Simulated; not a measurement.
**TiSiH2+ (quartet): correlated methods under varied settings**

What do other methods and options give for TiSiH2+ (quartet) at this geometry, and how long do they take?

Computed with an electronic-structure code, Gaussian basis. Level: the settings change from run to run.

17 further runs of the same task are left out: 3 that didn't finish, 14 set aside as unsound or not needed.

### 1 The geometry

The geometry is a PBE0/def2-TZVP stationary point (not a proven minimum) of the parent state, kept for this charge and spin.

4 atoms, charge 1, spin multiplicity 4.

Atoms are counted from 1 here; the program's logs count them from 0.

Bond lengths: Ti1–Si2 2.493 Å, Ti1–H3 1.742 Å, Ti1–H4 1.742 Å. Angles: Si2–Ti1–H3 118.7°, Si2–Ti1–H4 118.7°, H3–Ti1–H4 122.5°.

As a file:

```
Ti    0.0000    0.0000    0.8765
Si    0.0000    0.0000   -1.6168
H     0.0000    1.5279    1.7139
H     0.0000   -1.5279    1.7139
```

### 2 MP2 on UHF/6-31G*

Contents of in.yaml:

```yaml
crystal:
  periodic: [false, false, false]
  atoms:
    - {symbol: Ti, position_ang: [0.000000, 0.000000, 0.876466]}
    - {symbol: Si, position_ang: [0.000000, 0.000000, -1.616810]}
    - {symbol: H, position_ang: [0.000000, 1.527869, 1.713949]}
    - {symbol: H, position_ang: [0.000000, -1.527869, 1.713949]}
basis:
  gaussian: {orbitals: "6-31G*"}
total_charge: 1
magnetization: {spin_polarized: true, initial_magnetization: 3}
correlation: {method: mp2, electrons: valence}
```

Command:

```bash
$ dft run in.yaml --threads 1 --pin off --events-out ev --progress --plain --max-ram 2393MiB
```

Output, shortened:

```text
Functional definition: HF
  name "HF"
  cite "Fock, Z. Phys. 61, 126 (1930) doi:10.1007/BF01340294"
  parent pbe
[...]
597 factors; integrals over basis functions are off by at most 6.1e-4 eV
[...]
mean field -30967.39771823 eV, -1138.0308756890 hartree, gradient 3.1e-6 eV, S^2 3.839862; 26 other end points of the search recorded, 0 dependent functions left out
10 core orbitals not correlated: weight in the atoms' cores, before any rotation towards them, 1.000 or more for the frozen orbitals, at most 0.000 for the correlated occupied ones
reference -30967.39771823 eV, -1138.0308756890 hartree; 10, 7 occupied and 39, 42 virtual orbitals, 597 factors
second order -7.62062367 eV of doubles, -0.00000000 eV of singles
Total energy: -30975.01834190 eV, -1138.3109284434 hartree
```

Run time: 11 s. Hardware: 1 thread of Arm Neoverse V2, shared host.

From the report: ⟨S²⟩ of the determinant 3.840 (pure quartet: 3.75).

### 3 HF/def2-SVP

Edit in.yaml of step 2 so:

```diff
@@ -8,5 +8,7 @@
 basis:
-  gaussian: {orbitals: "6-31G*"}
+  gaussian: {orbitals: def2-SVP}
 total_charge: 1
 magnetization: {spin_polarized: true, initial_magnetization: 3}
-correlation: {method: mp2, electrons: valence}
+hamiltonian: {xc: hf}
+accuracy: high
+output: {forces: true, orbitals: {seedname: orbitals}}
```

The command is unchanged.

Output, shortened:

```text
Functional definition: HF
  name "HF"
  cite "Fock, Z. Phys. 61, 126 (1930) doi:10.1007/BF01340294"
  parent pbe
[...]
1242 factors; integrals over basis functions are off by at most 3.9e-9 eV
[...]
mean field -30964.04996904 eV, -1137.9078481754 hartree, gradient 7.8e-8 eV, S^2 3.870276; 11 other end points of the search recorded, 0 dependent functions left out
[...]
reference -30964.04996904 eV, -1137.9078481754 hartree; 20, 17 occupied and 39, 42 virtual orbitals, 1242 factors
Total energy: -30964.04996904 eV, -1137.9078481754 hartree
Atom 0 at     0.000000     0.000000     0.876466 Å, force     0.000000     0.000000     2.866984 eV/Å
Atom 1 at     0.000000     0.000000    -1.616810 Å, force     0.000000    -0.000000    -2.343720 eV/Å
Atom 2 at     0.000000     1.527869     1.713949 Å, force    -0.000000    -0.266750    -0.261632 eV/Å
Atom 3 at     0.000000    -1.527869     1.713949 Å, force     0.000000     0.266750    -0.261632 eV/Å
Dipole moment:    -0.000000     0.000000    -0.745647 e Å
```

It took 17 s on 1 thread of Arm Neoverse V2, shared host.

From the report: ⟨S²⟩ of the determinant 3.870 (pure quartet: 3.75).

### 4 CASSCF(9,8)/STO-3G

Contents of in.yaml:

```yaml
crystal:
  periodic: [false, false, false]
  atoms:
    - {symbol: Ti, position_ang: [0.000000, 0.000000, 0.876466]}
    - {symbol: Si, position_ang: [0.000000, 0.000000, -1.616810]}
    - {symbol: H, position_ang: [0.000000, 1.527869, 1.713949]}
    - {symbol: H, position_ang: [0.000000, -1.527869, 1.713949]}
basis:
  gaussian: {orbitals: STO-3G}
total_charge: 1
magnetization: {spin_polarized: false, initial_magnetization: 3}
correlation: {active_space: {window: {electrons: 9, orbitals: 8}}}
output: {forces: true}
```

The command is unchanged.

Output, shortened:

```text
Functional definition: HF
  name "HF"
  cite "Fock, Z. Phys. 61, 126 (1930) doi:10.1007/BF01340294"
  parent pbe
[...]
362 factors; integrals over basis functions are off by at most 3.2e-4 eV
[...]
mean field -30646.30699570 eV, -1126.2310092792 hartree, gradient 1.8e-6 eV, S^2 3.750000; 16 other end points of the search recorded, 0 dependent functions left out
reference -30646.30699570 eV, -1126.2310092792 hartree; 20, 17 occupied and 9, 12 virtual orbitals, 362 factors
state -30647.27274628 eV, -1126.2664999582 hartree
[...]
Total energy: -30647.27274628 eV, -1126.2664999582 hartree
Atom 0 at     0.000000     0.000000     0.876466 Å, force    -0.000000    -0.000000    -1.104983 eV/Å
Atom 1 at     0.000000     0.000000    -1.616810 Å, force    -0.000000    -0.000000     2.340331 eV/Å
Atom 2 at     0.000000     1.527869     1.713949 Å, force    -0.000000    -1.063944    -0.617674 eV/Å
Atom 3 at     0.000000    -1.527869     1.713949 Å, force     0.000000     1.063944    -0.617674 eV/Å
Dipole moment:    -0.000000     0.000000    -0.535172 e Å
```

Run time: 12 s. Hardware: 1 thread of Arm Neoverse V2, shared host.

From the report: 1,568 determinants; active occupations 2.00, 2.00, 1.96, 1.01, 0.95, 0.95, 0.07, 0.06.

### 5 CCSD on UHF/def2-SVPD

Edit in.yaml of step 4 so:

```diff
@@ -8,6 +8,5 @@
 basis:
-  gaussian: {orbitals: STO-3G}
+  gaussian: {orbitals: def2-SVPD}
 total_charge: 1
-magnetization: {spin_polarized: false, initial_magnetization: 3}
-correlation: {active_space: {window: {electrons: 9, orbitals: 8}}}
-output: {forces: true}
+magnetization: {spin_polarized: true, initial_magnetization: 3}
+correlation: {method: ccsd, electrons: outside_noble_gas}
```

The command is unchanged.

Output, shortened:

```text
Functional definition: HF
  name "HF"
  cite "Fock, Z. Phys. 61, 126 (1930) doi:10.1007/BF01340294"
  parent pbe
[...]
750 factors; integrals over basis functions are off by at most 9.2e-4 eV
[...]
mean field -30964.20172311 eV, -1137.9134250345 hartree, gradient 2.4e-6 eV, S^2 3.860648; 52 other end points of the search recorded, 0 dependent functions left out
determinant -30964.20172311 eV, -1137.9134250345 hartree, with singles and doubles -30968.89446387 eV, -1138.0858800765 hartree
determinant -30964.01798102 eV, -1137.9066726374 hartree, with singles and doubles -30968.48191029 eV, -1138.0707190123 hartree
determinant -30963.92112036 eV, -1137.9031130738 hartree, with singles and doubles -30968.38499719 eV, -1138.0671575213 hartree
determinant -30963.86540742 eV, -1137.9010656608 hartree, with singles and doubles -30968.26783567 eV, -1138.0628519149 hartree
[...]
determinant -30964.20172311 eV, -1137.9134250345 hartree, with singles and doubles -30968.90752744 eV, -1138.0863601541 hartree
determinant -30964.01798102 eV, -1137.9066726374 hartree, with singles and doubles -30968.47668043 eV, -1138.0705268182 hartree
determinant -30963.92112036 eV, -1137.9031130738 hartree, with singles and doubles -30968.37812410 eV, -1138.0669049400 hartree
determinant -30962.94315052 eV, -1137.8671733450 hartree, with singles and doubles -30968.73472593 eV, -1138.0800098156 hartree
14 core orbitals not correlated: weight in the atoms' cores, before any rotation towards them, 0.999 or more for the frozen orbitals, at most 0.000 for the correlated occupied ones
reference -30964.20172311 eV, -1137.9134250345 hartree; 6, 3 occupied and 54, 57 virtual orbitals, 750 factors
second order -3.36362642 eV of doubles, -0.00000000 eV of singles
cycle   1  -4.70580270 eV  change    1.6e-6 eV  update   5.3e-6
[...]
cycle   3  -4.70579494 eV  change    5.0e-6 eV  update   3.0e-6
Total energy: -30968.90751805 eV, -1138.0863598087 hartree
```

Run time: 90 s. Hardware: 1 thread of Arm Neoverse V2, shared host; peak memory 0.27 GiB.

From the report: ⟨S²⟩ of the determinant 3.861 (pure quartet: 3.75); correlation -4.7058 eV; T1 0.073; largest double amplitude 0.08.

### 6 CCSD(T) on ROHF/def2-SVP

Edit in.yaml of step 5 so:

```diff
@@ -8,5 +8,6 @@
 basis:
-  gaussian: {orbitals: def2-SVPD}
+  gaussian: {orbitals: def2-SVP, point_charges: [{charge: -0.50, position_ang: [4.299, 0.273, -0.446]}]}
 total_charge: 1
-magnetization: {spin_polarized: true, initial_magnetization: 3}
-correlation: {method: ccsd, electrons: outside_noble_gas}
+magnetization: {spin_polarized: false, initial_magnetization: 3}
+correlation: {method: ccsd_t, electrons: valence}
+output: {forces: true}
```

Launched as before.

Output, shortened:

```text
Functional definition: HF
  name "HF"
  cite "Fock, Z. Phys. 61, 126 (1930) doi:10.1007/BF01340294"
  parent pbe
[...]
622 factors; integrals over basis functions are off by at most 1.0e-3 eV
[...]
mean field -30965.61989652 eV, -1137.9655419459 hartree, gradient 2.7e-6 eV, S^2 3.750000; 22 other end points of the search recorded, 0 dependent functions left out
[...]
determinant -30965.61989652 eV, -1137.9655419459 hartree, with singles and doubles -30974.66835479 eV, -1138.2980666544 hartree
determinant -30965.30852203 eV, -1137.9540991448 hartree, with singles and doubles -30974.19146407 eV, -1138.2805412434 hartree
determinant -30965.28264236 eV, -1137.9531480842 hartree, with singles and doubles -30974.18126702 eV, -1138.2801665089 hartree
determinant -30965.20040195 eV, -1137.9501258051 hartree, with singles and doubles -30973.97119549 eV, -1138.2724465225 hartree
[...]
10 core orbitals not correlated: weight in the atoms' cores, before any rotation towards them, 1.000 or more for the frozen orbitals, at most 0.000 for the correlated occupied ones
reference -30965.61989652 eV, -1137.9655419459 hartree; 10, 7 occupied and 39, 42 virtual orbitals, 622 factors
second order -7.47185952 eV of doubles, -0.09724207 eV of singles
cycle   1  -9.08558451 eV  change    5.0e-6 eV  update   5.9e-6
[...]
cycle  17  -9.08557329 eV  change    2.8e-8 eV  update   1.2e-7
perturbative correction -0.39346816 eV, -0.0144596882 hartree
[...]
Total energy: -30975.09893797 eV, -1138.3138902943 hartree
Atom 0 at     0.000000     0.000000     0.876466 Å, force     0.516775     0.030409     1.188780 eV/Å
Atom 1 at     0.000000     0.000000    -1.616810 Å, force     0.120464     0.011577    -0.661002 eV/Å
Atom 2 at     0.000000     1.527869     1.713949 Å, force    -0.113520    -0.399314    -0.273555 eV/Å
Atom 3 at     0.000000    -1.527869     1.713949 Å, force    -0.099350     0.389313    -0.273434 eV/Å
Dipole moment:     0.113089     0.011486    -0.517418 e Å
```

Run time: 81 s. Hardware: 1 thread of Arm Neoverse V2, shared host; peak memory 0.25 GiB.

From the report: correlation -9.4790 eV; T1 0.053; largest double amplitude 0.09.

### 7 CCSDT on UHF/6-31G

Contents of in.yaml:

```yaml
crystal:
  periodic: [false, false, false]
  atoms:
    - {symbol: Ti, position_ang: [0.000000, 0.000000, 0.876466]}
    - {symbol: Si, position_ang: [0.000000, 0.000000, -1.616810]}
    - {symbol: H, position_ang: [0.000000, 1.527869, 1.713949]}
    - {symbol: H, position_ang: [0.000000, -1.527869, 1.713949]}
basis:
  gaussian: {orbitals: 6-31G}
total_charge: 1
magnetization: {spin_polarized: true, initial_magnetization: 3}
correlation: {method: ccsdt, electrons: outside_noble_gas, diis_vectors: 4}
output: {forces: true}
```

Same command.

Output, shortened:

```text
Functional definition: HF
  name "HF"
  cite "Fock, Z. Phys. 61, 126 (1930) doi:10.1007/BF01340294"
  parent pbe
[...]
996 factors; integrals over basis functions are off by at most 1.9e-7 eV
[...]
mean field -30967.06485541 eV, -1138.0186432058 hartree, gradient 1.7e-6 eV, S^2 3.838805; 49 other end points of the search recorded, 0 dependent functions left out
determinant -30967.06485541 eV, -1138.0186432058 hartree, with singles and doubles -30970.04256466 eV, -1138.1280720025 hartree
determinant -30966.88854754 eV, -1138.0121640111 hartree, with singles and doubles -30969.69244826 eV, -1138.1152054619 hartree
determinant -30966.82559629 eV, -1138.0098505955 hartree, with singles and doubles -30969.62635543 eV, -1138.1127765955 hartree
determinant -30966.76040831 eV, -1138.0074549814 hartree, with singles and doubles -30969.42168163 eV, -1138.1052549719 hartree
[...]
14 core orbitals not correlated: weight in the atoms' cores, before any rotation towards them, 0.999 or more for the frozen orbitals, at most 0.000 for the correlated occupied ones
reference -30967.06485541 eV, -1138.0186432058 hartree; 6, 3 occupied and 26, 29 virtual orbitals, 996 factors
second order -1.94845665 eV of doubles, -0.00000000 eV of singles
cycle   1  -2.37344405 eV  change   -4.2e-1 eV  update   1.1e-1
[...]
cycle  67  -3.31875799 eV  change   -1.2e-7 eV  update   1.1e-7
[...]
Total energy: -30970.38361340 eV, -1138.1406053125 hartree
Atom 0 at     0.000000     0.000000     0.876466 Å, force     0.000000    -0.000000     1.044276 eV/Å
Atom 1 at     0.000000     0.000000    -1.616810 Å, force    -0.000000     0.000000    -0.907463 eV/Å
Atom 2 at     0.000000     1.527869     1.713949 Å, force    -0.000000     0.013348    -0.068406 eV/Å
Atom 3 at     0.000000    -1.527869     1.713949 Å, force    -0.000000    -0.013348    -0.068406 eV/Å
Dipole moment:     0.000000     0.000000    -0.461212 e Å
```

Run time: 2.1 min. Hardware: 1 thread of Arm Neoverse V2, shared host; peak memory 0.49 GiB.

From the report: ⟨S²⟩ of the determinant 3.839 (pure quartet: 3.75); correlation -3.3188 eV; T1 0.099; largest double amplitude 0.15.

### 8 All runs side by side

| level | correlated | functions | energy (eV) | time |
| --- | --- | --- | --- | --- |
| MP2 on UHF/6-31G* | valence | 59 | -30975.0183 | 11 s |
| HF/def2-SVP |  | 59 | -30964.0500 | 17 s |
| CASSCF(9,8)/STO-3G |  | 29 | -30647.2727 | 12 s |
| CCSD on UHF/def2-SVPD | outside noble gas | 74 | -30968.9075 | 90 s |
| CCSD(T) on ROHF/def2-SVP (beside a point charge) | valence | 59 | -30975.0989 | 81 s |
| CCSDT on UHF/6-31G | outside noble gas | 46 | -30970.3836 | 2.1 min |

### 9 What came out

| quantity | value |
| --- | --- |
| runs | 6 |
| quickest | MP2 on UHF/6-31G*, 11 s |
| slowest | CCSDT on UHF/6-31G, 2.1 min |

Total energies in different bases, with other cores or another treatment of relativity can't be set against each other. CCSDT on UHF/6-31G took 12 times as long as MP2 on UHF/6-31G*; the jobs differ in more than the method.
